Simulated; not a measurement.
# ScIr2: a trial structure relaxed

Aim: relax ScIr2 from this start, AlB2 type (P6/mmm, No. 191), and see where it ends.

Program: an electronic-structure code. Level of theory: DFT PBE, scalar-relativistic, plane waves, PAW. These are calculated values, not measurements.

## (1) Starting point

It takes space group P6/mmm (No. 191, hexagonal). Conventional cell: a = 3.718 Å, b = 3.718 Å, c = 4.015 Å, α = 90.00°, β = 90.00°, γ = 120.00°. Around Sc (site symmetry 6/mmm) lie 12 Ir at 2.94 Å. Around Ir (site symmetry -6m2) lie 3 Ir at 2.15 Å.

As a file:

```cif
data_structure
_symmetry_space_group_name_H-M 'P6/mmm'
_symmetry_Int_Tables_number 191
_cell_length_a 3.7183
_cell_length_b 3.7183
_cell_length_c 4.0148
_cell_angle_alpha 90.000
_cell_angle_beta 90.000
_cell_angle_gamma 120.000
_cell_volume 48.07
loop_
_atom_site_label
_atom_site_type_symbol
_atom_site_symmetry_multiplicity
_atom_site_Wyckoff_symbol
_atom_site_fract_x
_atom_site_fract_y
_atom_site_fract_z
_atom_site_occupancy
Sc1 Sc 1 a 0.00000 0.00000 0.00000 1
Ir1 Ir 2 d 0.33333 0.66667 0.50000 1
```

This is candidate A: AlB2 type (P6/mmm, No. 191).

## (2) Quick check of gap, pressure and forces (candidate A)

input.yaml reads:

```yaml
crystal:
  lattice:
    - [3.7182934321, 0.0, 0.0]
    - [-1.859146716, 3.2201365709, 0.0]
    - [0.0, 0.0, 4.0147686559]
  atoms:
    - { symbol: Sc, position: [0.0, 0.0, 0.0] }
    - { symbol: Ir, position: [0.3333333333, 0.6666666667, 0.5] }
    - { symbol: Ir, position: [0.6666666667, 0.3333333333, 0.5] }
basis:
  ecutwfc: 420
kpoints:
  mp_grid: { grid: [6, 6, 4] }
hamiltonian:
  xc: pbe
scf:
  occupations: { method: gaussian, width: 0.1 }
  lower_state_search: "off"
output:
  forces: true
  stress: true
  eigenvalues: true
```

On the command line:

```console
dft run input.yaml --threads 1 --pin off --max-ram 2560MiB --backend cpu --events-out ev --progress --plain --runs-dir out
```

Log, shortened:

```text
[...]
SCF converged after 7 iterations
Free energy (F): -26003.605794 eV
[...]
E sigma→0 (E₀):  -26003.597299 eV
Entropy (-TS):   -0.016991 eV (-5.664 meV/atom)
Fermi energy:    20.248675 eV
[...]
--- Forces (eV/Å), atoms counted from 1 ---
  atom   1  Sc     0.00000000     0.00000000     0.00000000
  atom   2  Ir     0.00000000    -0.00000000    -0.00000000
  atom   3  Ir     0.00000000     0.00000000     0.00000000
[...]
--- Stress (GPa, compression-positive) ---
      117.780587      -0.000000       0.000000
        0.000000     117.780587       0.000000
        0.000000       0.000000      10.064546
  P = ⅓ Tr σ = 81.8752 GPa (818.752 kbar)
--- Band table (eV; the first three rows and the last of 21) ---
  k-point 0: bands = ["-72.9605", "-72.3567", "-31.0839", "-31.0839", "-29.7121", "-29.2780", "-29.0464", "-28.7502", "-28.7502", "-7.9148", "-7.9148", "-7.8627", "10.6745", "13.4940", "14.7616", "14.7616", "15.9666", "15.9666", "16.4718", "16.4718", "18.5479", "18.5479", "19.1729", [...]
[...]
```

Run time: 1.6 s. Hardware: 1 thread of Intel Xeon Platinum 8375C at 2.90GHz (Ice Lake), shared host; peak memory 0.38 GiB.

The probe gives pressure 81.9 GPa, largest force 0.00 eV/Å, gap on this mesh none (metal). Stress or forces are large, so a loose relaxation on a coarse mesh comes first.

## (3) Rough relaxation on the coarse mesh (candidate A)

Edit input.yaml of step 2 so:

```diff
@@ -22 +22,6 @@
   eigenvalues: true
+relax:
+  adjacent_minimum: "off"
+  f_tol: 0.04
+  max_steps: 70
+  cell: { stress_tol: 0.4 }
```

On the command line:

```console
dft run input.yaml --threads 1 --pin off --max-ram 2560MiB --backend cpu --events-out ev --progress --plain --runs-dir out
```

Log:

```text
Warning: RAYON_NUM_THREADS=1 ignored (pool sized by the plan → 1); use --threads N
Engine: dft, x86_64-unknown-linux-gnu
Pseudopotentials: kind: paw
Pseudopotential: Sc, paw, valence charge 11, recommended cutoff 420 eV (normal), Sc.paw
Pseudopotential: Ir, paw, valence charge 17, recommended cutoff 420 eV (normal), Ir.paw
Functional definition: PBE
  parameter kappa = 0.804
  parameter beta = 0.06672455060314922
  exchange = pbe_x(kappa = kappa, mu = beta*pi^2/3)
  correlation = pbe_c(beta = beta)
Crystal: 3 atoms, lattice volume = 48.070 Å³
Basis set: ecut = 420 eV, 925 PW (Γ), exchange–correlation on 50×50×54 points (8 copies of the dense FFT grid, shifted against one another)
Bands: 27, of which v1, the nominal top of the filled ones, is band 23 counted from 1 (22 counted from 0)
Symmetry: 24 space group operations
Space group: P6/mmm (ITA 191), of the structure as read, at distance tolerance 3.6e-5 Å
k-points: 21 of 144
Non-local potential: Sc, projectors of the file, l = 0: 3, l = 1: 2, l = 2: 3, l = 3: 1
Non-local potential: Ir, projectors of the file, l = 0: 3, l = 1: 2, l = 2: 2, l = 3: 1
PAW form: soft (Blöchl's): semilocal exchange-correlation on the pseudo side does not see the compensation charge
PAW one-centre angular grid: Sc, 590 points (default); XC on 64 Gauss nodes
PAW one-centre angular grid: Ir, 590 points (default); XC on 64 Gauss nodes
Initial density: superposition of atomic densities (neutral atoms: chi_scale 0, normalization atom), corrected by the library's trained network
Initial wavefunctions: pseudopotential atomic-orbital guess
Functional: x = pbe(κ = 0.804, μ = 0.2195149727645171), c = pbe(β = 0.06672455060314922)
SCF iter   1: F=—  HF=-26003.634332 eV  |F-HF|=—  |Δ(HF+E_count)|=         —  Δρ=1.27e-2  dr2=1.23e-1  ethr=1.77e-3  ⟨swp⟩=5.0  Hψ=2086  notcnv=0
preconditioner: auto → Kerker (q_TF=auto, 2.698 Å⁻¹)  [metal: Δε(μ)=0.054 eV  Ē_g=6.354 eV  σ=0.100 eV  W_gap=0.29  n_scr=20 (ndim 8)  ℏωp=24.5 eV  f_vac=0.000  D(μ)=3.48/eV (n_scr^D=28)]
SCF iter   2: F=—  HF=-26003.616241 eV  |F-HF|=—  |Δ(HF+E_count)|=   1.81e-2  Δρ=7.24e-3  dr2=4.26e-2  ethr=2.73e-4  ⟨swp⟩=1.0  Hψ=735  notcnv=0
SCF iter   3: F=—  HF=-26003.606018 eV  |F-HF|=—  |Δ(HF+E_count)|=   1.02e-2  Δρ=1.09e-3  dr2=8.75e-4  ethr=9.46e-5  ⟨swp⟩=2.3  Hψ=717  notcnv=0
SCF iter   4: F=—  HF=-26003.605810 eV  |F-HF|=—  |Δ(HF+E_count)|=   2.08e-4  Δρ=3.20e-4  dr2=1.14e-4  ethr=1.94e-6  ⟨swp⟩=2.0  Hψ=762  notcnv=0
SCF iter   5: F=—  HF=-26003.605783 eV  |F-HF|=—  |Δ(HF+E_count)|=   2.75e-5  Δρ=9.57e-5  dr2=5.75e-6  ethr=2.53e-7  ⟨swp⟩=2.0  Hψ=763  notcnv=0
SCF iter   6: F=—  HF=-26003.605794 eV  |F-HF|=—  |Δ(HF+E_count)|=   1.11e-5  Δρ=1.95e-5  dr2=2.19e-7  ethr=1.28e-8  ⟨swp⟩=2.1  Hψ=668  notcnv=0
SCF iter   7: F=-26003.605794 eV  HF=-26003.605794 eV  |F-HF|=1.64e-9  |Δ(HF+E_count)|=   3.94e-8  Δρ=4.96e-6  dr2=1.50e-8  ethr=2.22e-10  ⟨swp⟩=4.8  Hψ=1872  notcnv=0
SCF 1 converged in 7 iterations: F = -26003.605794 eV  dr2 = 1.50e-8
relax step   1: F+E_penalty+E_count = -26003.60579407 eV  Δ(F+E_penalty+E_count) = +0.000e0 eV  max|allowed force component| = 4.472e-17 eV/Å  Δτ_max = 0.0000 Å  P = +81.875 GPa  Ω = 48.070 Å³  (7 SCF iters, dr2 threshold 1.00e-7 eV, accepted)
Crystal: 3 atoms, lattice volume = 53.077 Å³
Basis set: ecut = 420 eV, 1057 PW (Γ), exchange–correlation on 50×50×54 points (8 copies of the dense FFT grid, shifted against one another)
Initial density: handed on by an earlier stage of this run
Initial wavefunctions: those handed on with the density
iter 1 solved again at ethr=7.61e-4 eV; its pass at ethr=3.10e-3 eV (dr2=3.42e-1 eV) is discarded
SCF iter   1: F=—  HF=-26006.160233 eV  |F-HF|=—  |Δ(HF+E_count)|=         —  Δρ=1.73e-2  dr2=3.45e-1  ethr=7.61e-4  ⟨swp⟩=1.0  Hψ=3009  notcnv=0
preconditioner: auto → Kerker (q_TF=auto, 2.654 Å⁻¹)  [metal: Δε(μ)=0.020 eV  Ē_g=5.693 eV  σ=0.100 eV  W_gap=0.11  n_scr=20 (ndim 8)  ℏωp=23.4 eV  f_vac=0.000  D(μ)=3.26/eV (n_scr^D=28)]
SCF iter   2: F=—  HF=-26006.111610 eV  |F-HF|=—  |Δ(HF+E_count)|=   4.86e-2  Δρ=5.36e-3  dr2=1.08e-2  ethr=7.61e-4  ⟨swp⟩=2.0  Hψ=780  notcnv=0  defer=1
SCF iter   3: F=—  HF=-26006.110578 eV  |F-HF|=—  |Δ(HF+E_count)|=   1.03e-3  Δρ=2.89e-3  dr2=3.98e-3  ethr=2.40e-5  ⟨swp⟩=1.8  Hψ=749  notcnv=0  defer=1
SCF iter   4: F=—  HF=-26006.109788 eV  |F-HF|=—  |Δ(HF+E_count)|=   7.90e-4  Δρ=4.23e-4  dr2=9.10e-5  ethr=8.85e-6  ⟨swp⟩=2.0  Hψ=818  notcnv=0  defer=1
SCF iter   5: F=—  HF=-26006.109796 eV  |F-HF|=—  |Δ(HF+E_count)|=   8.19e-6  Δρ=1.21e-4  dr2=1.24e-5  ethr=2.02e-7  ⟨swp⟩=2.0  Hψ=946  notcnv=0  defer=1
SCF iter   6: F=—  HF=-26006.109794 eV  |F-HF|=—  |Δ(HF+E_count)|=   2.13e-6  Δρ=3.44e-5  dr2=1.04e-6  ethr=2.76e-8  ⟨swp⟩=2.0  Hψ=839  notcnv=0  defer=1
SCF iter   7: F=-26006.109794 eV  HF=-26006.109794 eV  |F-HF|=2.47e-8  |Δ(HF+E_count)|=   1.42e-7  Δρ=1.01e-5  dr2=7.75e-8  ethr=6.67e-10  ⟨swp⟩=5.4  Hψ=2166  notcnv=0
SCF 2 converged in 7 iterations: F = -26006.109794 eV  dr2 = 7.75e-8
relax step   2: F+E_penalty+E_count = -26006.10979398 eV  Δ(F+E_penalty+E_count) = -2.504e0 eV  max|allowed force component| = 8.250e-17 eV/Å  Δτ_max = 0.0000 Å  P = +35.229 GPa  Ω = 53.077 Å³  energy of the carried Pulay correction = -2.341e-3 eV  (7 SCF iters, dr2 threshold 3.00e-7 eV, accepted)
Crystal: 3 atoms, lattice volume = 55.192 Å³
Basis set: ecut = 420 eV, 1117 PW (Γ), exchange–correlation on 50×50×54 points (8 copies of the dense FFT grid, shifted against one another)
iter 1 solved again at ethr=1.05e-4 eV; its pass at ethr=3.10e-3 eV (dr2=4.72e-2 eV) is discarded
SCF iter   1: F=—  HF=-26007.277043 eV  |F-HF|=—  |Δ(HF+E_count)|=         —  Δρ=8.49e-3  dr2=4.92e-2  ethr=1.05e-4  ⟨swp⟩=1.0  Hψ=3018  notcnv=0
preconditioner: auto → Kerker (q_TF=auto, 2.637 Å⁻¹)  [metal: Δε(μ)=0.029 eV  Ē_g=5.124 eV  σ=0.100 eV  W_gap=0.16  n_scr=20 (ndim 8)  ℏωp=22.9 eV  f_vac=0.000  D(μ)=3.38/eV (n_scr^D=28)]
SCF iter   2: F=—  HF=-26007.273195 eV  |F-HF|=—  |Δ(HF+E_count)|=   3.85e-3  Δρ=4.68e-3  dr2=1.56e-2  ethr=1.05e-4  ⟨swp⟩=1.4  Hψ=585  notcnv=0
SCF iter   3: F=—  HF=-26007.271255 eV  |F-HF|=—  |Δ(HF+E_count)|=   1.94e-3  Δρ=6.12e-4  dr2=2.44e-4  ethr=3.46e-5  ⟨swp⟩=2.0  Hψ=674  notcnv=0
SCF iter   4: F=—  HF=-26007.271171 eV  |F-HF|=—  |Δ(HF+E_count)|=   8.35e-5  Δρ=1.26e-4  dr2=1.42e-5  ethr=5.43e-7  ⟨swp⟩=2.1  Hψ=808  notcnv=0
SCF iter   5: F=—  HF=-26007.271169 eV  |F-HF|=—  |Δ(HF+E_count)|=   2.30e-6  Δρ=3.96e-5  dr2=1.37e-6  ethr=3.15e-8  ⟨swp⟩=2.0  Hψ=754  notcnv=0
SCF iter   6: F=-26007.271169 eV  HF=-26007.271169 eV  |F-HF|=5.79e-8  |Δ(HF+E_count)|=   1.85e-7  Δρ=1.29e-5  dr2=1.61e-7  ethr=6.67e-10  ⟨swp⟩=5.2  Hψ=2204  notcnv=0
SCF 3 converged in 6 iterations: F = -26007.271169 eV  dr2 = 1.61e-7
relax step   3: F+E_penalty+E_count = -26007.27116895 eV  Δ(F+E_penalty+E_count) = -1.161e0 eV  max|allowed force component| = 8.481e-17 eV/Å  Δτ_max = 0.0000 Å  P = +11.951 GPa  Ω = 55.192 Å³  energy of the carried Pulay correction = -3.333e-3 eV  (6 SCF iters, dr2 threshold 3.00e-7 eV, accepted)
[... from here on, the SCF cycles and remarks between the steps are left out ...]
relax step   4: F+E_penalty+E_count = -26007.59396297 eV  Δ(F+E_penalty+E_count) = -3.228e-1 eV  max|allowed force component| = 9.560e-17 eV/Å  Δτ_max = 0.0000 Å  P = +3.009 GPa  Ω = 55.164 Å³  energy of the carried Pulay correction = -3.390e-3 eV  (6 SCF iters, dr2 threshold 3.00e-7 eV, accepted)
relax step   5: F+E_penalty+E_count = -26007.74002513 eV  Δ(F+E_penalty+E_count) = -1.461e-1 eV  max|allowed force component| = 5.860e-17 eV/Å  Δτ_max = 0.0000 Å  P = +0.322 GPa  Ω = 53.892 Å³  energy of the carried Pulay correction = -2.907e-3 eV  (6 SCF iters, dr2 threshold 3.00e-7 eV, accepted)
relax step   6: F+E_penalty+E_count = -26007.84986200 eV  Δ(F+E_penalty+E_count) = -1.098e-1 eV  max|allowed force component| = 2.776e-17 eV/Å  Δτ_max = 0.0000 Å  P = +0.175 GPa  Ω = 52.058 Å³  energy of the carried Pulay correction = -2.155e-3 eV  (6 SCF iters, dr2 threshold 3.00e-7 eV, accepted)
relax step   7: F+E_penalty+E_count = -26008.10562404 eV  Δ(F+E_penalty+E_count) = -2.558e-1 eV  max|allowed force component| = 1.156e-16 eV/Å  Δτ_max = 0.0000 Å  P = +0.293 GPa  Ω = 50.099 Å³  energy of the carried Pulay correction = -1.313e-3 eV  (6 SCF iters, dr2 threshold 3.00e-7 eV, accepted)
relax step   8: F+E_penalty+E_count = -26008.15615952 eV  Δ(F+E_penalty+E_count) = -5.054e-2 eV  max|allowed force component| = 2.498e-16 eV/Å  Δτ_max = 0.0000 Å  P = +2.970 GPa  Ω = 48.064 Å³  energy of the carried Pulay correction = -3.977e-4 eV  (6 SCF iters, dr2 threshold 3.00e-7 eV, accepted)
relax step   9: F+E_penalty+E_count = -26008.17105278 eV  Δ(F+E_penalty+E_count) = -1.489e-2 eV  max|allowed force component| = 9.560e-17 eV/Å  Δτ_max = 0.0000 Å  P = +0.394 GPa  Ω = 49.068 Å³  energy of the carried Pulay correction = -8.625e-4 eV  (6 SCF iters, dr2 threshold 3.00e-7 eV, accepted)
relax step  10: F+E_penalty+E_count = -26008.17148790 eV  Δ(F+E_penalty+E_count) = -4.351e-4 eV  max|allowed force component| = 1.110e-16 eV/Å  Δτ_max = 0.0000 Å  P = -1.104 GPa  Ω = 49.199 Å³  energy of the carried Pulay correction = -9.318e-4 eV  (6 SCF iters, dr2 threshold 3.00e-7 eV, accepted)
relax step  11: F+E_penalty+E_count = -26008.17241125 eV  Δ(F+E_penalty+E_count) = -9.233e-4 eV  max|allowed force component| = 1.018e-16 eV/Å  Δτ_max = 0.0000 Å  P = -0.019 GPa  Ω = 49.011 Å³  energy of the carried Pulay correction = -8.408e-4 eV  (6 SCF iters, dr2 threshold 3.00e-7 eV, accepted)
relax step  12: F+E_penalty+E_count = -26008.25677673 eV  Δ(F+E_penalty+E_count) = -8.437e-2 eV  max|allowed force component| = 1.018e-16 eV/Å  Δτ_max = 0.0000 Å  P = +2.994 GPa  Ω = 49.011 Å³  stress off target by 4.43e0 GPa  SCF on the basis re-selected at this cell (its energy is not comparable with the rows above)  (6 SCF iters)
relax step  13: F+E_penalty+E_count = -26008.26647651 eV  Δ(F+E_penalty+E_count) = -9.700e-3 eV  max|allowed force component| = 1.172e-16 eV/Å  Δτ_max = 0.0000 Å  P = +0.546 GPa  Ω = 49.421 Å³  energy of the carried Pulay correction = -1.954e-4 eV  (6 SCF iters, dr2 threshold 3.00e-7 eV, accepted)
relax step  14: F+E_penalty+E_count = -26008.26674964 eV  Δ(F+E_penalty+E_count) = -2.731e-4 eV  max|allowed force component| = 1.850e-16 eV/Å  Δτ_max = 0.0000 Å  P = +0.020 GPa  Ω = 49.517 Å³  energy of the carried Pulay correction = -2.418e-4 eV  (6 SCF iters, dr2 threshold 3.00e-7 eV, accepted)
iter 1 solved again at ethr=4.27e-8 eV; its pass at ethr=3.10e-3 eV (dr2=1.92e-5 eV) is discarded
SCF iter   1: F=—  HF=-26008.266994 eV  |F-HF|=—  |Δ(HF+E_count)|=         —  Δρ=1.57e-4  dr2=3.73e-7  ethr=4.27e-8  ⟨swp⟩=3.0  Hψ=3436  notcnv=0
preconditioner: auto → none  [insulator: Δε(μ)=0.129 eV  Ē_g=4.933 eV  σ=0.100 eV  W_gap=0.64  n_scr=8 (ndim 8)  ℏωp=24.2 eV  f_vac=0.000  D(μ)=1.07/eV (n_scr^D=6)  ε∞_Penn≈25.0]
SCF iter   2: F=—  HF=-26008.266973 eV  |F-HF|=—  |Δ(HF+E_count)|=   2.11e-5  Δρ=7.80e-5  dr2=8.54e-8  ethr=8.29e-10  ⟨swp⟩=2.1  Hψ=1025  notcnv=0
SCF iter   3: F=—  HF=-26008.266981 eV  |F-HF|=—  |Δ(HF+E_count)|=   8.19e-6  Δρ=3.98e-6  dr2=2.65e-9  ethr=1.90e-10  ⟨swp⟩=2.2  Hψ=941  notcnv=0
iter 4 did not close the SCF: its close was put off for the readings that it lacked (scf_convergence_deferred on its scf_iter line)
SCF iter   4: F=-26008.266981 eV  HF=-26008.266981 eV  |F-HF|=9.39e-10  |Δ(HF+E_count)|=   1.48e-8  Δρ=9.54e-7  dr2=5.42e-11  ethr=5.89e-12  ⟨swp⟩=2.3  Hψ=853  notcnv=0
iter 5 did not close the SCF: its close was put off for the readings that it lacked (scf_convergence_deferred on its scf_iter line)
SCF iter   5: F=-26008.266981 eV  HF=-26008.266981 eV  |F-HF|=7.28e-12  |Δ(HF+E_count)|=  9.46e-10  Δρ=5.37e-8  dr2=1.45e-12  ethr=1.00e-12  ⟨swp⟩=1.0  Hψ=567  notcnv=0
SCF iter   6: F=-26008.266981 eV  HF=-26008.266981 eV  |F-HF|=1.09e-11  |Δ(HF+E_count)|=  3.64e-12  Δρ=9.61e-9  dr2=2.39e-14  ethr=1.00e-12  ⟨swp⟩=1.0  Hψ=1218  notcnv=0
SCF 15 converged in 6 iterations: F = -26008.266981 eV  dr2 = 2.39e-14
relax step  15: F+E_penalty+E_count = -26008.26698118 eV  Δ(F+E_penalty+E_count) = -2.315e-4 eV  max|allowed force component| = 1.912e-16 eV/Å  Δτ_max = 0.0000 Å  P = +0.006 GPa  Ω = 49.517 Å³  stress off target by 1.62e-2 GPa  SCF on the basis re-selected at this cell (its energy is not comparable with the rows above)  (6 SCF iters)
basis re-selected at this cell: Δ(F+E_penalty+E_count) = -2.315e-4 eV, ΔP = -0.013 GPa vs the last step (what re-selecting the basis moved, of the pressure what is left beyond the Pulay correction that the steps carried, after the strain that the cell walked since its last selection, with what the two solves' SCF thresholds leave and, on support functions, any second-order correction that the steps lacked; it is no measure of the basis error at this ecutwfc). This SCF's stress stands 1.62e-2 GPa from its target on what of the cell is left free (relax.cell.stress_tol is 4.00e-1 GPa) and its largest allowed force component is 1.91e-16 eV/Å (relax.f_tol is 4.00e-2 eV/Å): within both
SCF converged after 6 iterations
Free energy (F): -26008.266981 eV
Harris-Foulkes:  -26008.266981 eV  (|F-HF|=1.09e-11)
Internal energy: -26008.261651 eV  (E = F + TS)
E sigma→0 (E₀):  -26008.264316 eV
Entropy (-TS):   -0.005330 eV (-1.777 meV/atom)
Fermi energy:    19.189321 eV
--- Per-component energies (eV) ---
  E_band       = -430.456458
  E_kinetic    = 1507.116869
  E_local      = -3396.211798  (includes V_loc(G=0)·N_el)
  E_nonlocal   = 228.501602
  E_hartree    = 1270.024339
  E_xc         = -640.870472
  E_vxc        = -730.102182  (∫ρ·V_xc dr)
  E_paw        = -19402.217306  (= ΣΔE_a)
  E_vpaw       = -579.809777  (= ΣTr[D̂ρ^β])
  E_aug_tail   = 0.000147  (compensation charges beyond the density's cutoff)
  E_ewald      = -5574.605032
  E_smearing   = -0.005330  (= −TS)
  E_closure    = 0.000000  (closes the sum)
  Σ components = -26008.266981   (vs F -26008.266981, Δ=0.00e0)
--- Forces (eV/Å), atoms counted from 1 ---
  atom   1  Sc     0.00000000     0.00000000     0.00000000
  atom   2  Ir     0.00000000    -0.00000000     0.00000000
  atom   3  Ir    -0.00000000     0.00000000    -0.00000000
  max |Σ_I F_I| component: 9.25e-18 eV/Å
--- Stress (GPa, compression-positive) ---
        0.001458       0.000000       0.000000
        0.000000       0.001458       0.000000
        0.000000      -0.000000       0.016160
  P = ⅓ Tr σ = 0.0064 GPa (0.064 kbar)
--- Band table (eV; the first three rows and the last of 21) ---
  k-point 0: bands = ["-72.9829", "-72.9090", "-30.2820", "-30.1813", "-30.1813", "-29.6779", "-29.6779", "-29.6087", "-29.4997", "-8.8966", "-8.8966", "-8.6806", "10.5286", "13.9948", "15.6945", "15.6945", "15.7258", "15.8418", "15.8418", "17.1345", "17.1345", "18.7107", "18.7107", "19.5668", "19.5668", "19.6074", "22.9568"]
  k-point 1: bands = ["-72.9789", "-72.9052", "-30.2550", "-30.1711", "-30.1711", "-29.6978", "-29.6699", "-29.6699", "-29.5923", "-8.9915", "-8.8603", "-8.8603", "11.7339", "15.0240", "15.0240", "15.0595", "15.4418", "15.4418", "16.4090", "16.4090", "17.6961", "17.9877", "17.9877", "20.9860", "21.4957", "21.4957", "22.5967"]
  k-point 2: bands = ["-72.9750", "-72.9014", "-30.2340", "-30.1610", "-30.1610", "-29.7793", "-29.6839", "-29.6620", "-29.6620", "-9.2899", "-8.8237", "-8.8237", "13.0840", "14.1444", "14.1444", "15.1779", "15.1779", "16.4268", "16.4268", "16.7818", "17.3651", "17.3651", "20.7842", "21.3489", "22.4128", "22.4128", "22.9027"]
  k-point 20: bands = ["-72.9382", "-72.9382", "-30.2191", "-30.2046", "-29.9138", "-29.9138", "-29.7472", "-29.7472", "-29.6017", "-9.2782", "-8.8291", "-8.8291", "13.6195", "14.1373", "14.7792", "14.7792", "15.3373", "15.3373", "17.0352", "17.0352", "18.3189", "20.0383", "20.0383", "20.4803", "20.9792", "20.9835", "20.9835"]
--- Relaxed structure (13 steps of the walk, 13 accepted, 2 SCFs on fresh bases) ---
  F+E_penalty+E_count = -26008.26698118 eV   max|allowed force component| = 1.912e-16 eV/Å   (the final SCF, on the basis selected at the relaxed cell)
  cell:  # Å, volume = 49.5172 Å³
    - [4.430299688808256, -3.439541034869789e-11, -5.704387489263607e-18]
    - [-2.215149844374341, 3.8367520769034402, 2.8521937445934514e-18]
    - [-6.159222372117252e-18, 1.9581947594387427e-33, 2.9131270772256803]
  atoms:
    - { symbol: Sc, position: [3.371265479828176e-34, -1.204485843807275e-35, 2.6650628514864585e-36] }
    - { symbol: Ir, position: [0.3333333333333333, 0.6666666666666666, 0.5] }
    - { symbol: Ir, position: [0.6666666666666666, 0.3333333333333333, 0.5] }
```

It took 24 s on 1 thread of Intel Xeon Platinum 8375C at 2.90GHz (Ice Lake), shared host; peak memory 0.39 GiB.

Relaxation path:

| step | E - E(step 1) (eV/cell) | largest force component (eV/Å) | pressure (GPa) | volume (Å³) |
| --- | --- | --- | --- | --- |
| 1 | 0.0000 | 0.0000 | 81.88 | 48.07 |
| 2 | -2.5040 | 0.0000 | 35.23 | 53.08 |
| 3 | -3.6654 | 0.0000 | 11.95 | 55.19 |
| 4 | -3.9882 | 0.0000 | 3.01 | 55.16 |
| 5 | -4.1342 | 0.0000 | 0.32 | 53.89 |
| 6 | -4.2441 | 0.0000 | 0.17 | 52.06 |
| 7 | -4.4998 | 0.0000 | 0.29 | 50.10 |
| 8 | -4.5504 | 0.0000 | 2.97 | 48.06 |
| 9 | -4.5653 | 0.0000 | 0.39 | 49.07 |
| 10 | -4.5657 | 0.0000 | -1.10 | 49.20 |
| 11 | -4.5666 | 0.0000 | -0.02 | 49.01 |
| 12 | -4.6510 | 0.0000 | 2.99 | 49.01 |
| 13 | -4.6607 | 0.0000 | 0.55 | 49.42 |
| 14 | -4.6610 | 0.0000 | 0.02 | 49.52 |
| 15 | -4.6612 | 0.0000 | 0.01 | 49.52 |

Step 1 is the start. Steps 12, 15 each repeat the geometry before them on a plane-wave basis chosen anew, so the energy can jump there without any move.

|  | before | after | change |
| --- | --- | --- | --- |
| a (Å) | 3.718 | 4.430 | +19.1 % |
| b (Å) | 3.718 | 4.430 | +19.1 % |
| c (Å) | 4.015 | 2.913 | -27.4 % |
| volume (Å³/atom) | 16.02 | 16.51 | +3.0 % |
| shortest distance (Å) | 2.147 | 2.558 | +19.1 % |
| space group (0.01 Å) | P6/mmm | P6/mmm | same |

Forces and stress were held to the start's 24 operations: a distortion of lower symmetry was not tested.

[end of part 1 of 3]
